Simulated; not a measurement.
# Cu: scans of the energy surface, part 2 of 2

This session takes Cu and sets out to compute the harmonic modes and map the energy of atom 2 (Cu) over a plane.

DFT PBEsol, scalar-relativistic, plane waves, PAW.

### Step 10. p = 0.000, q = 0.300

The input, input.yaml:

```yaml
crystal:
  lattice:
    - [2.5197984277, 0.0, 0.0]
    - [-1.2598992139, 2.1822094508, 0.0]
    - [0.0, 0.0, 8.2352547859]
  atoms:
    - { symbol: Cu, position: [0.0, 0.0, 0.0] }
    - { symbol: Cu, position: [0.4020710065, 0.804142013, 0.25] }
    - { symbol: Cu, position: [0.0, 0.0, 0.5] }
    - { symbol: Cu, position: [0.6666666667, 0.3333333333, 0.75] }
basis:
  ecutwfc: 420
kpoints:
  mp_grid: { grid: [24, 24, 6] }
hamiltonian:
  xc: pbesol
scf:
  occupations: { method: gaussian, width: 0.15 }
output:
  forces: true
  stress: true
  eigenvalues: true
```

Command:

```console
$ dft run input.yaml --threads 2 --pin off --max-ram 5120MiB --backend cpu --events-out ev --progress --plain --runs-dir out
```

Log (excerpt; [...] marks lines left out):

```text
Warning: RAYON_NUM_THREADS=2 ignored (pool sized by the plan → 2); use --threads N
[...]
Pseudopotentials: kind: paw
Pseudopotential: Cu, paw, valence charge 19, recommended cutoff 420 eV (normal), Cu.paw
Functional definition: PBEsol
[...]
Crystal: 4 atoms, lattice volume = 45.283 Å³
Basis set: ecut = 420 eV, 909 PW (Γ), exchange–correlation on 36×36×120 points (8 copies of the dense FFT grid, shifted against one another)
Bands: 46, of which v1, the nominal top of the filled ones, is band 38 counted from 1 (37 counted from 0)
Symmetry: 4 space group operations
Space group: Amm2 (ITA 38), of the structure as read, at distance tolerance 3.6e-5 Å
k-points: 628 of 3456 (time reversal used)
[...]
SCF iter   1: F=—  HF=-26355.056331 eV  |F-HF|=—  |Δ(HF+E_count)|=         —  Δρ=2.13e-2  dr2=1.06e-1  ethr=1.77e-3  ⟨swp⟩=5.1  Hψ=89325  notcnv=0  defer=626
[...]
SCF iter   8: F=-26355.031909 eV  HF=-26355.031909 eV  |F-HF|=2.25e-8  |Δ(HF+E_count)|=   5.02e-8  Δρ=6.28e-6  dr2=2.75e-8  ethr=1.32e-10  ⟨swp⟩=7.8  Hψ=118354  notcnv=0
[...]
SCF converged after 8 iterations
Free energy (F): -26355.031909 eV
[...]
E sigma→0 (E₀):  -26355.025974 eV
Entropy (-TS):   -0.011869 eV (-2.967 meV/atom)
Fermi energy:    17.518238 eV
[...]
--- Forces (eV/Å), atoms counted from 1 ---
  atom   1  Cu    -0.00000000     0.13038654    -0.09848255
  atom   2  Cu     0.00000000    -0.26625155    -0.00000000
  atom   3  Cu    -0.00000000     0.13038654     0.09848255
  atom   4  Cu    -0.00000000     0.00551290     0.00000000
[...]
--- Stress (GPa, compression-positive) ---
        1.996047       0.000000       0.000000
        0.000000      -2.354690       0.000000
        0.000000       0.000000       1.737062
  P = ⅓ Tr σ = 0.4595 GPa (4.595 kbar)
--- Band table (eV; the first three rows and the last of 628) ---
[...]
```

It took 50 s on 2 threads of Intel Xeon Platinum 8259CL at 2.50GHz (Skylake/Cascade Lake), shared host; peak memory 1.2 GiB.

### Step 11. p = -0.300, q = -0.150

Edit input.yaml of step 10 so:

```diff
@@ -7,3 +7,3 @@
     - { symbol: Cu, position: [0.0, 0.0, 0.0] }
-    - { symbol: Cu, position: [0.4020710065, 0.804142013, 0.25] }
+    - { symbol: Cu, position: [0.1799073544, 0.5979289935, 0.25] }
     - { symbol: Cu, position: [0.0, 0.0, 0.5] }
```

Command:

```console
$ dft run input.yaml --threads 2 --pin off --max-ram 5120MiB --backend cpu --events-out ev --progress --plain --runs-dir out
```

Log (excerpt; [...] marks lines left out):

```text
Warning: RAYON_NUM_THREADS=2 ignored (pool sized by the plan → 2); use --threads N
[...]
[... 3 set-up lines as earlier in the session ...]
[...]
Crystal: 4 atoms, lattice volume = 45.283 Å³
Basis set: ecut = 420 eV, 909 PW (Γ), exchange–correlation on 36×36×120 points (8 copies of the dense FFT grid, shifted against one another)
Bands: 46, of which v1, the nominal top of the filled ones, is band 38 counted from 1 (37 counted from 0)
[... 2 set-up lines as earlier in the session ...]
k-points: 1160 of 3456 (time reversal used)
[...]
SCF iter   1: F=—  HF=-26355.046429 eV  |F-HF|=—  |Δ(HF+E_count)|=         —  Δρ=2.13e-2  dr2=1.06e-1  ethr=1.77e-3  ⟨swp⟩=5.1  Hψ=164937  notcnv=0  defer=1166
[...]
SCF iter   8: F=-26355.021982 eV  HF=-26355.021982 eV  |F-HF|=1.96e-8  |Δ(HF+E_count)|=   4.88e-8  Δρ=6.67e-6  dr2=2.68e-8  ethr=1.32e-10  ⟨swp⟩=7.8  Hψ=221208  notcnv=0
[...]
SCF converged after 8 iterations
Free energy (F): -26355.021982 eV
[...]
E sigma→0 (E₀):  -26355.016066 eV
Entropy (-TS):   -0.011833 eV (-2.958 meV/atom)
Fermi energy:    17.518234 eV
[...]
--- Forces (eV/Å), atoms counted from 1 ---
  atom   1  Cu    -0.12917042    -0.04127678    -0.11753956
  atom   2  Cu     0.26314622     0.08488991     0.00000000
  atom   3  Cu    -0.12917042    -0.04127678     0.11753956
  atom   4  Cu    -0.00484132    -0.00235545     0.00000000
[...]
--- Stress (GPa, compression-positive) ---
       -1.302041      -2.122443       0.000000
       -2.122443       0.919646       0.000000
        0.000000       0.000000       2.044839
  P = ⅓ Tr σ = 0.5541 GPa (5.541 kbar)
--- Band table (eV; the first three rows and the last of 1160) ---
[...]
```

Wall time 93 s (2 threads of Intel Xeon Platinum 8259CL at 2.50GHz (Skylake/Cascade Lake), shared host); peak memory 1.8 GiB.

### Step 12. At p = -0.300, q = 0.150

Edit input.yaml of step 11 so:

```diff
@@ -7,3 +7,3 @@
     - { symbol: Cu, position: [0.0, 0.0, 0.0] }
-    - { symbol: Cu, position: [0.1799073544, 0.5979289935, 0.25] }
+    - { symbol: Cu, position: [0.2486450276, 0.7354043398, 0.25] }
     - { symbol: Cu, position: [0.0, 0.0, 0.5] }
```

Command:

```console
$ dft run input.yaml --threads 2 --pin off --max-ram 5120MiB --backend cpu --events-out ev --progress --plain --runs-dir out
```

Log:

```text
Warning: RAYON_NUM_THREADS=2 ignored (pool sized by the plan → 2); use --threads N
[... 6 set-up lines as earlier in the session ...]
Crystal: 4 atoms, lattice volume = 45.283 Å³
Basis set: ecut = 420 eV, 909 PW (Γ), exchange–correlation on 36×36×120 points (8 copies of the dense FFT grid, shifted against one another)
Bands: 46, of which v1, the nominal top of the filled ones, is band 38 counted from 1 (37 counted from 0)
[... 2 set-up lines as earlier in the session ...]
k-points: 1160 of 3456 (time reversal used)
[... 7 set-up lines as earlier in the session ...]
SCF iter   1: F=—  HF=-26354.994585 eV  |F-HF|=—  |Δ(HF+E_count)|=         —  Δρ=2.12e-2  dr2=1.04e-1  ethr=1.77e-3  ⟨swp⟩=5.1  Hψ=165841  notcnv=0  defer=1134
preconditioner: auto → Kerker (q_TF=auto, 2.974 Å⁻¹)  [metal: Δε(μ)=0.005 eV  Ē_g=11.063 eV  σ=0.150 eV  W_gap=0.02  n_scr=12 (ndim 8)  ℏωp=36.6 eV  f_vac=0.000  D(μ)=1.10/eV (n_scr^D=4)]
SCF iter   2: F=—  HF=-26354.971901 eV  |F-HF|=—  |Δ(HF+E_count)|=   2.27e-2  Δρ=2.34e-3  dr2=1.58e-3  ethr=1.37e-4  ⟨swp⟩=2.0  Hψ=91026  notcnv=0  defer=2868
SCF iter   3: F=—  HF=-26354.970925 eV  |F-HF|=—  |Δ(HF+E_count)|=   9.77e-4  Δρ=2.39e-3  dr2=1.68e-3  ethr=2.07e-6  ⟨swp⟩=2.3  Hψ=85675  notcnv=0  defer=2868
SCF iter   4: F=—  HF=-26354.970308 eV  |F-HF|=—  |Δ(HF+E_count)|=   6.16e-4  Δρ=2.52e-4  dr2=1.29e-5  ethr=2.07e-6  ⟨swp⟩=2.3  Hψ=70221  notcnv=0  defer=2868
SCF iter   5: F=—  HF=-26354.970386 eV  |F-HF|=—  |Δ(HF+E_count)|=   7.80e-5  Δρ=6.59e-5  dr2=2.06e-6  ethr=1.70e-8  ⟨swp⟩=2.0  Hψ=94547  notcnv=0  defer=2868
SCF iter   6: F=—  HF=-26354.970386 eV  |F-HF|=—  |Δ(HF+E_count)|=   2.73e-7  Δρ=1.96e-5  dr2=3.39e-7  ethr=2.71e-9  ⟨swp⟩=2.3  Hψ=71047  notcnv=0  defer=2868
SCF iter   7: F=—  HF=-26354.970386 eV  |F-HF|=—  |Δ(HF+E_count)|=   3.78e-8  Δρ=1.92e-5  dr2=1.21e-7  ethr=1.32e-10  ⟨swp⟩=7.9  Hψ=238853  notcnv=0
SCF iter   8: F=-26354.970386 eV  HF=-26354.970386 eV  |F-HF|=8.39e-9  |Δ(HF+E_count)|=   3.17e-8  Δρ=3.45e-6  dr2=9.77e-9  ethr=1.32e-10  ⟨swp⟩=4.0  Hψ=175750  notcnv=0
SCF 1 converged in 8 iterations: F = -26354.970386 eV  dr2 = 9.77e-9
SCF converged after 8 iterations
Free energy (F): -26354.970386 eV
Harris-Foulkes:  -26354.970386 eV  (|F-HF|=8.39e-9)
Internal energy: -26354.958805 eV  (E = F + TS)
E sigma→0 (E₀):  -26354.964595 eV
Entropy (-TS):   -0.011581 eV (-2.895 meV/atom)
Fermi energy:    17.519015 eV
--- Per-component energies (eV) ---
  E_band       = -1383.355501
  E_kinetic    = 1202.842397
  E_local      = -15903.449550  (includes V_loc(G=0)·N_el)
  E_nonlocal   = 1564.738417
  E_hartree    = 7005.223857
  E_xc         = -357.640792
  E_vxc        = -463.605904  (∫ρ·V_xc dr)
  E_paw        = -6503.538269  (= ΣΔE_a)
  E_vpaw       = -1794.328164  (= ΣTr[D̂ρ^β])
  E_aug_tail   = 0.000906  (compensation charges beyond the density's cutoff)
  E_ewald      = -13363.960579
  E_core_change = 0.824809  (= ΣΔE_core)
  E_smearing   = -0.011581  (= −TS)
  E_closure    = -0.000000  (closes the sum)
  Σ components = -26354.970386   (vs F -26354.970386, Δ=0.00e0)
--- Forces (eV/Å), atoms counted from 1 ---
  atom   1  Cu    -0.31014830     0.17847885    -0.22471985
  atom   2  Cu     0.62687537    -0.36061567     0.00000000
  atom   3  Cu    -0.31014830     0.17847885     0.22471985
  atom   4  Cu    -0.00658963     0.00366316     0.00000000
  max |Σ_I F_I| component: 1.09e-5 eV/Å
--- Stress (GPa, compression-positive) ---
        0.568217      -1.819229       0.000000
       -1.819229      -1.152933       0.000000
        0.000000       0.000000       3.696126
  P = ⅓ Tr σ = 1.0371 GPa (10.371 kbar)
--- Band table (eV; the first three rows and the last of 1160) ---
  k-point 0: bands = ["-94.8498", "-94.8402", "-94.8362", "-94.8261", "-52.4444", "-52.3776", "-52.3640", "-52.3238", "-52.3123", "-52.3109", "-52.3070", "-52.3007", "-52.2970", "-52.2951", "-52.2934", "-52.2911", "7.7396", "9.9254", "9.9292", "12.1807", "13.9660", "14.0018", "14.2430", "14.3592", "14.3648", "14.3996", "14.4203", "14.4980", "14.5458", "14.6050", "14.7310", "14.9708", "15.1375", "15.4007", "15.4852", "15.5017", "15.5700", "15.7228", "15.9010", "16.3021", "21.4738", "30.2438", "30.2441", "38.9095", "39.6744", "39.8145"]
  k-point 1: bands = ["-94.8495", "-94.8410", "-94.8354", "-94.8263", "-52.4425", "-52.3889", "-52.3531", "-52.3233", "-52.3134", "-52.3098", "-52.3070", "-52.3007", "-52.2973", "-52.2969", "-52.2934", "-52.2911", "7.8051", "9.3033", "10.5887", "12.1399", "13.9802", "14.0481", "14.2423", "14.3539", "14.3884", "14.3987", "14.4327", "14.4824", "14.5404", "14.5908", "14.7181", "14.9892", "15.1586", "15.3382", "15.4892", "15.5472", "15.5619", "15.7307", "15.8876", "16.0110", "21.9358", "28.2390", "32.3396", "38.9492", "39.5519", "39.8878"]
  k-point 2: bands = ["-94.8491", "-94.8422", "-94.8341", "-94.8267", "-52.4374", "-52.4028", "-52.3405", "-52.3212", "-52.3147", "-52.3086", "-52.3070", "-52.3026", "-52.3006", "-52.2972", "-52.2934", "-52.2911", "8.0002", "8.7600", "11.2120", "11.9971", "14.0076", "14.1694", "14.2819", "14.3657", "14.4089", "14.4315", "14.4430", "14.4467", "14.5474", "14.5566", "14.6865", "15.0224", "15.2057", "15.2530", "15.3686", "15.4923", "15.5051", "15.6761", "15.7427", "15.8513", "23.0852", "26.3485", "34.5042", "38.7938", "39.0679", "39.5017"]
  k-point 1159: bands = ["-94.8335", "-94.8291", "-94.8263", "-94.8179", "-52.4415", "-52.4405", "-52.4176", "-52.4031", "-52.3610", "-52.3537", "-52.3353", "-52.3308", "-52.3301", "-52.3208", "-52.3143", "-52.3103", "12.3307", "12.4375", "12.5986", "12.6304", "13.0412", "13.1105", "13.8593", "14.0000", "14.5579", "14.6031", "14.6213", "14.9408", "15.2524", "15.4101", "15.6227", "15.6612", "15.8676", "15.9054", "15.9788", "16.0085", "17.3233", "17.9874", "18.1617", "18.8142", "23.2303", "23.3027", "24.4687", "24.5369", "30.8043", "30.9560"]
```

Wall time 1.7 min (2 threads of Intel Xeon Platinum 8259CL at 2.50GHz (Skylake/Cascade Lake), shared host).

The SCF converged, but the job hit its time limit in the analysis after it, so its record is incomplete and it isn't used below.

### Step 13. Results of the scan

Energy above the undisturbed cell in eV/cell; points alike by symmetry are filled in, and a dash was not computed:

| p \ q | -0.300 | -0.150 | 0.000 | 0.150 | 0.300 |
| --- | --- | --- | --- | --- | --- |
| -0.300 | 0.099 | 0.060 | 0.069 | – | 0.172 |
| -0.150 | – | – | – | – | – |
| 0.000 | 0.088 | – | 0.000 | – | 0.051 |
| 0.150 | – | – | – | – | – |
| 0.300 | 0.099 | 0.060 | 0.069 | – | 0.172 |

Pressure in GPa:

```csv
p \ q,-0.300,-0.150,0.000,0.150,0.300
-0.300,0.9,0.6,0.6,–,1.6
-0.150,–,–,–,–,–
0.000,0.8,–,0.0,–,0.5
0.150,–,–,–,–,–
0.300,0.9,0.6,0.6,–,1.6
```

### Step 14. Outcome

This closing draws on all 2 parts.

| quantity | value |
| --- | --- |
| highest point (energy map of one atom) | 0.172 eV/cell at (p, q) = (-0.300, 0.300) |
| lowest point away from the origin (energy map of one atom) | 0.051 eV/cell at (0.000, 0.300) |

What this shows: Normal modes: this part did not finish, so it gives no result. Energy map of one atom: no computed point lies below the origin.
